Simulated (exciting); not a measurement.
Input of an exciting (release sodium) run:

Contents of input.xml:

```xml
<input>
  <title>HoAs</title>
  <structure speciespath="./" tshift="false">
    <crystal scale="1">
      <basevect>0.000000000000 5.450915006483 5.450915006483</basevect>
      <basevect>5.450915006483 0.000000000000 5.450915006483</basevect>
      <basevect>5.450915006483 5.450915006483 0.000000000000</basevect>
    </crystal>
    <species speciesfile="Ho.xml" rmt="2.3">
      <atom coord="0.500000000000 0.500000000000 0.500000000000" bfcmt="0 0 -8"/>
    </species>
    <species speciesfile="As.xml" rmt="2">
      <atom coord="0.000000000000 0.000000000000 0.000000000000" bfcmt="0 0 0"/>
    </species>
  </structure>
  <groundstate do="fromscratch" ngridk="8 8 8" rgkmax="9" gmaxvr="14" lmaxapw="10" lmaxmat="10" lmaxvr="8" xctype="GGA_PBE_SOL" stype="Fermi Dirac" swidth="0.00183747" nempty="26" ValenceRelativity="iora*" epsengy="1e-05" epspot="1e-05" maxscl="90" tforce="true" outputlevel="normal">
    <spin reducebf="0.5"/>
  </groundstate>
  <properties>
    <chargedensityplot>
      <plot3d>
        <box grid="21 21 21">
          <origin coord="0 0 0"/>
          <point coord="1 0 0"/>
          <point coord="0 1 0"/>
          <point coord="0 0 1"/>
        </box>
      </plot3d>
    </chargedensityplot>
    <elfplot>
      <plot3d>
        <box grid="21 21 21">
          <origin coord="0 0 0"/>
          <point coord="1 0 0"/>
          <point coord="0 1 0"/>
          <point coord="0 0 1"/>
        </box>
      </plot3d>
    </elfplot>
    <exccplot>
      <plot3d>
        <box grid="21 21 21">
          <origin coord="0 0 0"/>
          <point coord="1 0 0"/>
          <point coord="0 1 0"/>
          <point coord="0 0 1"/>
        </box>
      </plot3d>
    </exccplot>
  </properties>
</input>
```

Potentials or basis: all-electron LAPW+lo, shipped species files, valence relativity iora*.

The run is started by

```sh
$ OMP_NUM_THREADS=1 exciting_smp
```

(1) What does it give for the band gap on the k mesh?

(2) What does it give for the net moment?

(3) What does it give for the site moments?

Results:

(1) none (metal or under the smearing width).

(2) 3.83 μB per cell.

(3) Ho +3.72; As +0.01 μB.

Caveat: the magnetic or orbital state may not be the lowest; spin-orbit coupling is left out, which moves the levels of the heavy elements; without U or exact exchange the f levels are misplaced, which can close gaps and shift moments and volumes.

Run time: the PBEsol single point behind this (2 atoms in its input) took 7.7 min (wall time) on one thread of Arm Neoverse V2. The host was shared with other jobs, which can slow a run.
